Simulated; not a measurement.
# CH₃BrFGa: one molecule under many settings

Aim: run CH₃BrFGa under a spread of inputs, and see what each costs and gives.

Computed with an electronic-structure code, Gaussian basis. Level: the settings change from run to run.

## 1. The geometry

The geometry comes from an earlier relaxation with PBE0-D4 in a triple-zeta def2 set; it is a stationary point, not always the lowest conformer.

7 atoms, charge 0, spin multiplicity 1.

Atoms are counted from 1 here; the program's logs count them from 0.

Bond lengths: C1–Ga2 1.941 Å, C1–H5 1.089 Å, C1–H6 1.090 Å, C1–H7 1.092 Å, Ga2–F3 1.752 Å, Ga2–Br4 2.277 Å. Angles: Ga2–C1–H5 110.5°, Ga2–C1–H6 109.7°, Ga2–C1–H7 109.0°, H5–C1–H6 110.2°, H5–C1–H7 109.0°, H6–C1–H7 108.5°, C1–Ga2–F3 120.9°, C1–Ga2–Br4 126.9°, F3–Ga2–Br4 112.3°.

## 2. revPBE/ANO-RCC-VTZP

Set apart from the defaults: charge +1, multiplicity 2, restricted open-shell orbitals.

File in.yaml:

```yaml
crystal:
  periodic: [false, false, false]
  atoms:
    - {symbol: C, position_ang: [0.017462, 0.998487, -0.021564]}
    - {symbol: Ga, position_ang: [0.038684, -0.940052, 0.083412]}
    - {symbol: F, position_ang: [1.197462, -1.772373, 1.099476]}
    - {symbol: Br, position_ang: [-1.328866, -2.383278, -1.026230]}
    - {symbol: H, position_ang: [-0.946552, 1.349226, -0.387313]}
    - {symbol: H, position_ang: [0.222690, 1.421759, 0.962012]}
    - {symbol: H, position_ang: [0.799129, 1.326232, -0.709794]}
basis:
  gaussian: {orbitals: ANO-RCC-VTZP}
total_charge: 1
magnetization: {spin_polarized: false, initial_magnetization: 1}
hamiltonian: {xc: {name: revPBE}}
```

Started as:

```sh
> dft run in.yaml --threads 4 --pin off --events-out ev --progress --plain --max-ram 10444MiB
```

Standard output:

```text
Functional definition: revPBE
  name "revPBE"
  cite "Zhang & Yang, Phys. Rev. Lett. 80, 890 (1998) doi:10.1103/PhysRevLett.80.890"
  cite "Perdew, Burke & Ernzerhof, Phys. Rev. Lett. 77, 3865 (1996) doi:10.1103/PhysRevLett.77.3865"
  parameter kappa = 1.245
  parameter beta = 0.06672455060314922
  exchange = pbe_x(kappa = kappa, mu = beta*pi^2/3)
  correlation = pbe_c(beta = beta)
1461 factors; their error is unknown
mean field evaluation 1: about -127584.4939 eV, gradient 1.1e2 eV
mean field evaluation 2: about -127330.4631 eV, gradient 2.8e2 eV
mean field evaluation 4: about -127602.4428 eV, gradient 4.0e1 eV
mean field evaluation 8: about -127607.1239 eV, gradient 1.2e1 eV
mean field evaluation 16: about -127607.7084 eV, gradient 4.6e0 eV
mean field evaluation 32: about -127455.7948 eV, gradient 3.6e2 eV
mean field evaluation 64: about -127607.4165 eV, gradient 4.0e-3 eV
mean field evaluation 96: about -127567.6134 eV, gradient 7.7e1 eV
mean field -127607.77084946 eV, -4689.4990830639 hartree, gradient 7.5e-6 eV, S^2 0.750000; 8 other end points of the search recorded, 0 dependent functions left out
reference -127607.77092173 eV, -4689.4990857200 hartree; 42, 41 occupied and 146, 147 virtual orbitals, 1461 factors
Total energy: -127607.77092173 eV, -4689.4990857200 hartree
Relativity: scalar
```

Wall time 13 s (4 threads of INTEL XEON PLATINUM 8581C at 2.30GHz, shared host); peak memory 0.86 GiB.

## 3. revPBE/def2-TZVPP

This run has multiplicity 3, coordinates scaled by 1.05, D3(BJ) dispersion.

File in.yaml:

```yaml
crystal:
  periodic: [false, false, false]
  atoms:
    - {symbol: C, position_ang: [0.018335, 1.048411, -0.022642]}
    - {symbol: Ga, position_ang: [0.040618, -0.987055, 0.087583]}
    - {symbol: F, position_ang: [1.257335, -1.860991, 1.154450]}
    - {symbol: Br, position_ang: [-1.395309, -2.502442, -1.077542]}
    - {symbol: H, position_ang: [-0.993879, 1.416687, -0.406679]}
    - {symbol: H, position_ang: [0.233824, 1.492847, 1.010113]}
    - {symbol: H, position_ang: [0.839086, 1.392543, -0.745284]}
basis:
  gaussian: {orbitals: def2-TZVPP}
magnetization: {spin_polarized: true, initial_magnetization: 2}
hamiltonian: {xc: {name: revPBE}, dispersion: d3bj}
```

Launched as before.

Standard output, shortened:

```text
Functional definition: revPBE
  name "revPBE"
  cite "Zhang & Yang, Phys. Rev. Lett. 80, 890 (1998) doi:10.1103/PhysRevLett.80.890"
  cite "Perdew, Burke & Ernzerhof, Phys. Rev. Lett. 77, 3865 (1996) doi:10.1103/PhysRevLett.77.3865"
[...]
1257 factors; their error is unknown
[...]
mean field -126215.90152661 eV, -4638.3488288923 hartree, gradient 3.4e-6 eV, S^2 2.003946; 8 other end points of the search recorded, 0 dependent functions left out
reference -126215.90157744 eV, -4638.3488307603 hartree; 43, 41 occupied and 157, 159 virtual orbitals, 1257 factors
Total energy: -126216.17145437 eV, -4638.3587485544 hartree
```

It took 6 s on 4 threads of INTEL XEON PLATINUM 8581C at 2.30GHz, shared host.

⟨S²⟩ 2.004.

## 4. r2SCAN/def2-TZVP

Options: atoms shaken by 0.03 Å.

File in.yaml:

```yaml
crystal:
  periodic: [false, false, false]
  atoms:
    - {symbol: C, position_ang: [0.022319, 0.974494, 0.005489]}
    - {symbol: Ga, position_ang: [0.033236, -0.939860, 0.079138]}
    - {symbol: F, position_ang: [1.214970, -1.753934, 1.128840]}
    - {symbol: Br, position_ang: [-1.300247, -2.312239, -1.076117]}
    - {symbol: H, position_ang: [-0.901383, 1.308706, -0.387447]}
    - {symbol: H, position_ang: [0.221711, 1.437498, 0.948973]}
    - {symbol: H, position_ang: [0.834408, 1.335226, -0.731853]}
basis:
  gaussian: {orbitals: def2-TZVP}
hamiltonian: {xc: {name: r2SCAN}}
```

Launched as before.

Standard output:

```text
Functional definition: r2SCAN
  name "r2SCAN"
  cite "Furness, Kaplan, Ning, Perdew & Sun, J. Phys. Chem. Lett. 11, 8208 (2020) doi:10.1021/acs.jpclett.0c02405"
  cite "Furness, Kaplan, Ning, Perdew & Sun, J. Phys. Chem. Lett. 11, 9248 (2020) doi:10.1021/acs.jpclett.0c03077"
  parent r2scan
  parameter k0 = 0.174
  parameter k1 = 0.065
  parameter a1 = 4.9479
  exchange = r2scan_x(k0 = k0, k1 = k1, a1 = a1)
  correlation = r2scan_c
1212 factors; their error is unknown
mean field evaluation 1: about -126219.1313 eV, gradient 7.4e1 eV
mean field evaluation 2: about -126194.4223 eV, gradient 1.4e2 eV
mean field evaluation 4: about -126229.2552 eV, gradient 9.9e0 eV
mean field evaluation 8: about -126229.4326 eV, gradient 2.0e-1 eV
mean field evaluation 16: about -126229.3886 eV, gradient 4.0e-4 eV
mean field -126229.38864806 eV, -4638.8444714634 hartree, gradient 8.1e-5 eV, S^2 0.000000; 0 other end points of the search recorded, 0 dependent functions left out
reference -126229.38865872 eV, -4638.8444718554 hartree; 42, 42 occupied and 134, 134 virtual orbitals, 1212 factors
Total energy: -126229.38865872 eV, -4638.8444718554 hartree
```

Run time: 1.4 s. Hardware: 4 threads of INTEL XEON PLATINUM 8581C at 2.30GHz, shared host.

## 5. PBE/aug-cc-pVDZ

Options: D3(BJ) with three-body dispersion.

File in.yaml:

```yaml
crystal:
  periodic: [false, false, false]
  atoms:
    - {symbol: C, position_ang: [0.017462, 0.998487, -0.021564]}
    - {symbol: Ga, position_ang: [0.038684, -0.940052, 0.083412]}
    - {symbol: F, position_ang: [1.197462, -1.772373, 1.099476]}
    - {symbol: Br, position_ang: [-1.328866, -2.383278, -1.026230]}
    - {symbol: H, position_ang: [-0.946552, 1.349226, -0.387313]}
    - {symbol: H, position_ang: [0.222690, 1.421759, 0.962012]}
    - {symbol: H, position_ang: [0.799129, 1.326232, -0.709794]}
basis:
  gaussian: {orbitals: aug-cc-pVDZ}
hamiltonian: {xc: {name: PBE}, dispersion: d3bjatm}
```

Launched as before.

Standard output:

```text
Functional definition: PBE
  name "PBE"
  cite "Perdew, Burke & Ernzerhof, Phys. Rev. Lett. 77, 3865 (1996) doi:10.1103/PhysRevLett.77.3865"
  parent pbe
  parameter kappa = 0.804
  parameter beta = 0.06672455060314922
  exchange = pbe_x(kappa = kappa, mu = beta*pi^2/3)
  correlation = pbe_c(beta = beta)
1495 factors; their error is unknown
mean field evaluation 1: about -126193.3961 eV, gradient 7.6e1 eV
mean field evaluation 2: about -126153.1924 eV, gradient 1.5e2 eV
mean field evaluation 4: about -126205.9776 eV, gradient 1.5e1 eV
mean field evaluation 8: about -126206.4735 eV, gradient 7.5e-2 eV
mean field evaluation 16: about -126206.4346 eV, gradient 3.0e-5 eV
mean field -126206.43457125 eV, -4638.0009246995 hartree, gradient 3.0e-5 eV, S^2 0.000000; 0 other end points of the search recorded, 0 dependent functions left out
reference -126206.43463414 eV, -4638.0009270109 hartree; 42, 42 occupied and 103, 103 virtual orbitals, 1495 factors
Total energy: -126206.55582495 eV, -4638.0053806909 hartree
```

It took 0.8 s on 4 threads of INTEL XEON PLATINUM 8581C at 2.30GHz, shared host.

## 6. LC-wPBE/STO-3G

Set apart from the defaults: charge +1, multiplicity 2, atoms shaken by 0.03 Å, high accuracy, the search for lower states set to full.

File in.yaml:

```yaml
crystal:
  periodic: [false, false, false]
  atoms:
    - {symbol: C, position_ang: [-0.026239, 1.001047, -0.018419]}
    - {symbol: Ga, position_ang: [0.044584, -0.946866, 0.055238]}
    - {symbol: F, position_ang: [1.234156, -1.751134, 1.096389]}
    - {symbol: Br, position_ang: [-1.340988, -2.400311, -1.075108]}
    - {symbol: H, position_ang: [-0.999253, 1.361023, -0.424779]}
    - {symbol: H, position_ang: [0.204124, 1.388429, 0.932759]}
    - {symbol: H, position_ang: [0.808180, 1.314745, -0.761449]}
basis:
  gaussian: {orbitals: STO-3G}
total_charge: 1
magnetization: {spin_polarized: true, initial_magnetization: 1}
hamiltonian: {xc: {name: LC-wPBE}}
accuracy: high
scf: {lower_state_search: full}
output: {forces: true}
```

Launched as before.

Standard output, shortened:

```text
Functional definition: LC-wPBE
  name "LC-wPBE"
  cite "Vydrov & Scuseria, J. Chem. Phys. 125, 234109 (2006) doi:10.1063/1.2409292"
  cite "Heyd & Scuseria, J. Chem. Phys. 120, 7274 (2004) doi:10.1063/1.1668634"
  cite "Ernzerhof & Perdew, J. Chem. Phys. 109, 3313 (1998) doi:10.1063/1.476928"
  cite "Perdew, Burke & Ernzerhof, Phys. Rev. Lett. 77, 3865 (1996) doi:10.1103/PhysRevLett.77.3865"
  parent pbe
[...]
778 factors; integrals over basis functions are off by at most 4.4e-8 eV
281 factors; integrals over basis functions are off by at most 1.3e-9 eV
[...]
mean field -124768.91981695 eV, -4585.1732318615 hartree, gradient 3.4e-8 eV, S^2 0.752877; 8 other end points of the search recorded, 0 dependent functions left out
[...]
reference -124768.91981695 eV, -4585.1732318615 hartree; 42, 41 occupied and 7, 8 virtual orbitals, 778 factors
Total energy: -124768.91981695 eV, -4585.1732318615 hartree
Atom 0 at    -0.026239     1.001047    -0.018419 Å, force     0.928921    -2.296609    -3.626263 eV/Å
Atom 1 at     0.044584    -0.946866     0.055238 Å, force     0.652890    -1.573012     0.875561 eV/Å
Atom 2 at     1.234156    -1.751134     1.096389 Å, force    -2.417108     1.909056    -2.158161 eV/Å
Atom 3 at    -1.340988    -2.400311    -1.075108 Å, force     1.487687     1.692364     1.171517 eV/Å
Atom 4 at    -0.999253     1.361023    -0.424779 Å, force     0.632121    -0.252311     0.482730 eV/Å
Atom 5 at     0.204124     1.388429     0.932759 Å, force     0.271506     0.967719     1.835306 eV/Å
Atom 6 at     0.808180     1.314745    -0.761449 Å, force    -1.556017    -0.447206     1.419309 eV/Å
Dipole moment:     0.374747     0.647594     0.253189 e Å
```

It took 3.7 s on 4 threads of INTEL XEON PLATINUM 8581C at 2.30GHz, shared host.

Largest force 4.392 eV/Å, ⟨S²⟩ 0.753.

## 7. SVWN5/def2-SVP

This run has multiplicity 3, a point charge of 2.00 e beside it.

File in.yaml:

```yaml
crystal:
  periodic: [false, false, false]
  atoms:
    - {symbol: C, position_ang: [0.017462, 0.998487, -0.021564]}
    - {symbol: Ga, position_ang: [0.038684, -0.940052, 0.083412]}
    - {symbol: F, position_ang: [1.197462, -1.772373, 1.099476]}
    - {symbol: Br, position_ang: [-1.328866, -2.383278, -1.026230]}
    - {symbol: H, position_ang: [-0.946552, 1.349226, -0.387313]}
    - {symbol: H, position_ang: [0.222690, 1.421759, 0.962012]}
    - {symbol: H, position_ang: [0.799129, 1.326232, -0.709794]}
basis:
  gaussian: {orbitals: def2-SVP, point_charges: [{charge: 2.00, position_ang: [6.176, -0.273, 0.264]}]}
magnetization: {spin_polarized: true, initial_magnetization: 2}
hamiltonian: {xc: {name: SVWN5}}
output: {forces: true}
```

The command is unchanged.

Standard output, shortened:

```text
Functional definition: SVWN5
  name "SVWN5"
  cite "Dirac, Proc. Camb. Phil. Soc. 26, 376 (1930) doi:10.1017/S0305004100016108"
  cite "Slater, Phys. Rev. 81, 385 (1951) doi:10.1103/PhysRev.81.385"
  cite "Vosko, Wilk & Nusair, Can. J. Phys. 58, 1200 (1980) doi:10.1139/p80-159"
[...]
1180 factors; their error is unknown
[...]
mean field -126000.70503019 eV, -4630.4405035142 hartree, gradient 1.0e-5 eV, S^2 2.001890; 10 other end points of the search recorded, 0 dependent functions left out
[...]
reference -126000.70506729 eV, -4630.4405048775 hartree; 43, 41 occupied and 64, 66 virtual orbitals, 1180 factors
Total energy: -126000.70506729 eV, -4630.4405048775 hartree
Atom 0 at     0.017462     0.998487    -0.021564 Å, force    -0.603085     2.087289     0.467464 eV/Å
Atom 1 at     0.038684    -0.940052     0.083412 Å, force     2.242275    -0.434789    -1.167271 eV/Å
Atom 2 at     1.197462    -1.772373     1.099476 Å, force     0.783077    -0.128592     1.455532 eV/Å
Atom 3 at    -1.328866    -2.383278    -1.026230 Å, force    -1.975097    -1.239850    -0.897555 eV/Å
Atom 4 at    -0.946552     1.349226    -0.387313 Å, force    -0.766000     0.139952    -0.257650 eV/Å
Atom 5 at     0.222690     1.421759     0.962012 Å, force     0.041314     0.109632     0.953309 eV/Å
Atom 6 at     0.799129     1.326232    -0.709794 Å, force     0.516155    -0.423067    -0.569210 eV/Å
Dipole moment:    -0.981875     0.295688    -0.159672 e Å
```

Wall time 2.2 s (4 threads of INTEL XEON PLATINUM 8581C at 2.30GHz, shared host).

Largest force 2.565 eV/Å, dipole 4.98 D, ⟨S²⟩ 2.002.

## 8. LC-wPBE/def2-TZVPP

Options: charge +1, multiplicity 2, relativity set to none.

Changes to in.yaml since step 7:

```diff
@@ -11,5 +11,6 @@
 basis:
-  gaussian: {orbitals: def2-SVP, point_charges: [{charge: 2.00, position_ang: [6.176, -0.273, 0.264]}]}
-magnetization: {spin_polarized: true, initial_magnetization: 2}
-hamiltonian: {xc: {name: SVWN5}}
+  gaussian: {orbitals: def2-TZVPP}
+total_charge: 1
+magnetization: {spin_polarized: true, initial_magnetization: 1}
+hamiltonian: {xc: {name: LC-wPBE}, pseudopotentials: {relativity: none}}
 output: {forces: true}
```

Same command.

Standard output, shortened:

```text
Functional definition: LC-wPBE
  name "LC-wPBE"
  cite "Vydrov & Scuseria, J. Chem. Phys. 125, 234109 (2006) doi:10.1063/1.2409292"
  cite "Heyd & Scuseria, J. Chem. Phys. 120, 7274 (2004) doi:10.1063/1.1668634"
  cite "Ernzerhof & Perdew, J. Chem. Phys. 109, 3313 (1998) doi:10.1063/1.476928"
  cite "Perdew, Burke & Ernzerhof, Phys. Rev. Lett. 77, 3865 (1996) doi:10.1103/PhysRevLett.77.3865"
  parent pbe
[...]
1257 factors; their error is unknown
348 factors; integrals over basis functions are off by at most 7.9e-5 eV
[...]
mean field -126202.38238622 eV, -4637.8520096464 hartree, gradient 2.4e-6 eV, S^2 0.754776; 4 other end points of the search recorded, 0 dependent functions left out
[...]
reference -126202.38238623 eV, -4637.8520096467 hartree; 42, 41 occupied and 158, 159 virtual orbitals, 1257 factors
Total energy: -126202.38238623 eV, -4637.8520096467 hartree
Atom 0 at     0.017462     0.998487    -0.021564 Å, force    -0.456665    -0.136463    -0.442307 eV/Å
Atom 1 at     0.038684    -0.940052     0.083412 Å, force     2.179672     1.496309     1.792754 eV/Å
Atom 2 at     1.197462    -1.772373     1.099476 Å, force    -0.891622     0.031337    -0.758486 eV/Å
Atom 3 at    -1.328866    -2.383278    -1.026230 Å, force    -0.853383    -1.012749    -0.688851 eV/Å
Atom 4 at    -0.946552     1.349226    -0.387313 Å, force     0.075419     0.099840     0.036472 eV/Å
Atom 5 at     0.222690     1.421759     0.962012 Å, force    -0.033405    -0.303152     0.073818 eV/Å
Atom 6 at     0.799129     1.326232    -0.709794 Å, force    -0.020015    -0.175122    -0.013400 eV/Å
Dipole moment:    -0.543516     0.289720    -0.479307 e Å
```

Wall time 9.5 s (4 threads of INTEL XEON PLATINUM 8581C at 2.30GHz, shared host); peak memory 0.8 GiB.

Largest force 3.194 eV/Å, ⟨S²⟩ 0.755.

## 9. BHLYP/def2-SVPD

This run has D3(BJ) with three-body dispersion.

Changes to in.yaml since step 8:

```diff
@@ -11,6 +11,4 @@
 basis:
-  gaussian: {orbitals: def2-TZVPP}
-total_charge: 1
-magnetization: {spin_polarized: true, initial_magnetization: 1}
-hamiltonian: {xc: {name: LC-wPBE}, pseudopotentials: {relativity: none}}
+  gaussian: {orbitals: def2-SVPD}
+hamiltonian: {xc: {name: BHLYP}, dispersion: d3bjatm}
 output: {forces: true}
```

Launched as before.

Standard output, shortened:

```text
Functional definition: BHLYP
  name "BHLYP"
  cite "Becke, J. Chem. Phys. 98, 1372 (1993) doi:10.1063/1.464304"
  cite "Becke, Phys. Rev. A 38, 3098 (1988) doi:10.1103/PhysRevA.38.3098"
  cite "Lee, Yang & Parr, Phys. Rev. B 37, 785 (1988) doi:10.1103/PhysRevB.37.785"
[...]
1411 factors; integrals over basis functions are off by at most 1.2e-3 eV
[...]
mean field -126209.80517431 eV, -4638.1247920774 hartree, gradient 1.5e-5 eV, S^2 0.000000; 0 other end points of the search recorded, 0 dependent functions left out
[...]
reference -126209.80535767 eV, -4638.1247988156 hartree; 42, 42 occupied and 104, 104 virtual orbitals, 1411 factors
Total energy: -126210.01025652 eV, -4638.1323287095 hartree
Atom 0 at     0.017462     0.998487    -0.021564 Å, force     0.010887    -0.086992     0.006159 eV/Å
Atom 1 at     0.038684    -0.940052     0.083412 Å, force    -0.002882     0.100504     0.002386 eV/Å
Atom 2 at     1.197462    -1.772373     1.099476 Å, force     0.042143    -0.016499     0.035220 eV/Å
Atom 3 at    -1.328866    -2.383278    -1.026230 Å, force    -0.051255    -0.059841    -0.045265 eV/Å
Atom 4 at    -0.946552     1.349226    -0.387313 Å, force    -0.001771     0.021371     0.000657 eV/Å
Atom 5 at     0.222690     1.421759     0.962012 Å, force     0.001428     0.021564     0.005356 eV/Å
Atom 6 at     0.799129     1.326232    -0.709794 Å, force     0.001450     0.019894    -0.004514 eV/Å
Dipole moment:    -0.115289     0.633989    -0.124657 e Å
```

Wall time 1.6 s (4 threads of INTEL XEON PLATINUM 8581C at 2.30GHz, shared host).

Largest force 0.101 eV/Å, dipole 3.15 D.

## 10. r2SCAN/x2c-TZVPPall

Options: a point charge of -1.00 e beside it, D3(BJ) with three-body dispersion, the search for lower states set to full.

Changes to in.yaml since step 9:

```diff
@@ -11,4 +11,5 @@
 basis:
-  gaussian: {orbitals: def2-SVPD}
-hamiltonian: {xc: {name: BHLYP}, dispersion: d3bjatm}
+  gaussian: {orbitals: x2c-TZVPPall, point_charges: [{charge: -1.00, position_ang: [5.108, 0.588, -0.362]}]}
+hamiltonian: {xc: {name: r2SCAN}, dispersion: d3bjatm}
+scf: {lower_state_search: full}
 output: {forces: true}
```

Same command.

Standard output, shortened:

```text
Functional definition: r2SCAN
  name "r2SCAN"
  cite "Furness, Kaplan, Ning, Perdew & Sun, J. Phys. Chem. Lett. 11, 8208 (2020) doi:10.1021/acs.jpclett.0c02405"
  cite "Furness, Kaplan, Ning, Perdew & Sun, J. Phys. Chem. Lett. 11, 9248 (2020) doi:10.1021/acs.jpclett.0c03077"
  parent r2scan
[...]
1253 factors; their error is unknown
[...]
mean field -127623.55814425 eV, -4690.0792554464 hartree, gradient 2.6e-5 eV, S^2 0.000000; 0 other end points of the search recorded, 0 dependent functions left out
[...]
reference -127623.55815482 eV, -4690.0792558351 hartree; 42, 42 occupied and 158, 158 virtual orbitals, 1253 factors
Total energy: -127623.59290411 eV, -4690.0805328479 hartree
Relativity: scalar
Atom 0 at     0.017462     0.998487    -0.021564 Å, force    -0.164020    -0.057072    -0.048249 eV/Å
Atom 1 at     0.038684    -0.940052     0.083412 Å, force     0.642726     0.331468     0.129174 eV/Å
Atom 2 at     1.197462    -1.772373     1.099476 Å, force    -0.384432    -0.043694    -0.074021 eV/Å
Atom 3 at    -1.328866    -2.383278    -1.026230 Å, force    -0.094228    -0.074938    -0.021999 eV/Å
Atom 4 at    -0.946552     1.349226    -0.387313 Å, force    -0.018177    -0.011065     0.017433 eV/Å
Atom 5 at     0.222690     1.421759     0.962012 Å, force     0.041236    -0.071401    -0.033172 eV/Å
Atom 6 at     0.799129     1.326232    -0.709794 Å, force     0.068958    -0.123033     0.073360 eV/Å
Dipole moment:     0.138638     0.711561    -0.079840 e Å
```

Run time: 2.1 s. Hardware: 4 threads of INTEL XEON PLATINUM 8581C at 2.30GHz, shared host.

Largest force 0.735 eV/Å, dipole 3.50 D.

## 11. The runs in one table

```
              level  charge  multiplicity               geometry  functions  energy (eV)   time
revPBE/ANO-RCC-VTZP       1             2                relaxed        188  -127607.771   13 s
  revPBE/def2-TZVPP       0             3                 scaled        200  -126216.171    6 s
   r2SCAN/def2-TZVP       0             1                 shaken        176  -126229.389  1.4 s
    PBE/aug-cc-pVDZ       0             1                relaxed        145  -126206.556  0.8 s
     LC-wPBE/STO-3G       1             2                 shaken         49  -124768.920  3.7 s
     SVWN5/def2-SVP       0             3  relaxed, point charge        107  -126000.705  2.2 s
 LC-wPBE/def2-TZVPP       1             2                relaxed        200  -126202.382  9.5 s
    BHLYP/def2-SVPD       0             1                relaxed        146  -126210.010  1.6 s
r2SCAN/x2c-TZVPPall       0             1  relaxed, point charge        200  -127623.593  2.1 s
```

## 12. Results

```
                                         quantity                      value
                                             runs                          9
                                         quickest     PBE/aug-cc-pVDZ, 0.8 s
                                          slowest  revPBE/ANO-RCC-VTZP, 13 s
spread of total energies, same state and geometry                     3.5 eV
```

revPBE/ANO-RCC-VTZP took 16 times as long as PBE/aug-cc-pVDZ. The jobs differ in tasks and options as well as level. The totals spread over 3 eV; they can't be compared across methods or bases. At the PBE0-D4/def2-TZVP geometry and in the same state, the sound runs without point charges leave forces up to 0.10 eV/Å (BHLYP/def2-SVPD).

Hardware for the timed runs behind this: 4 threads of Intel Xeon Platinum 8581C. The machines were shared with other jobs. The program was a development build.
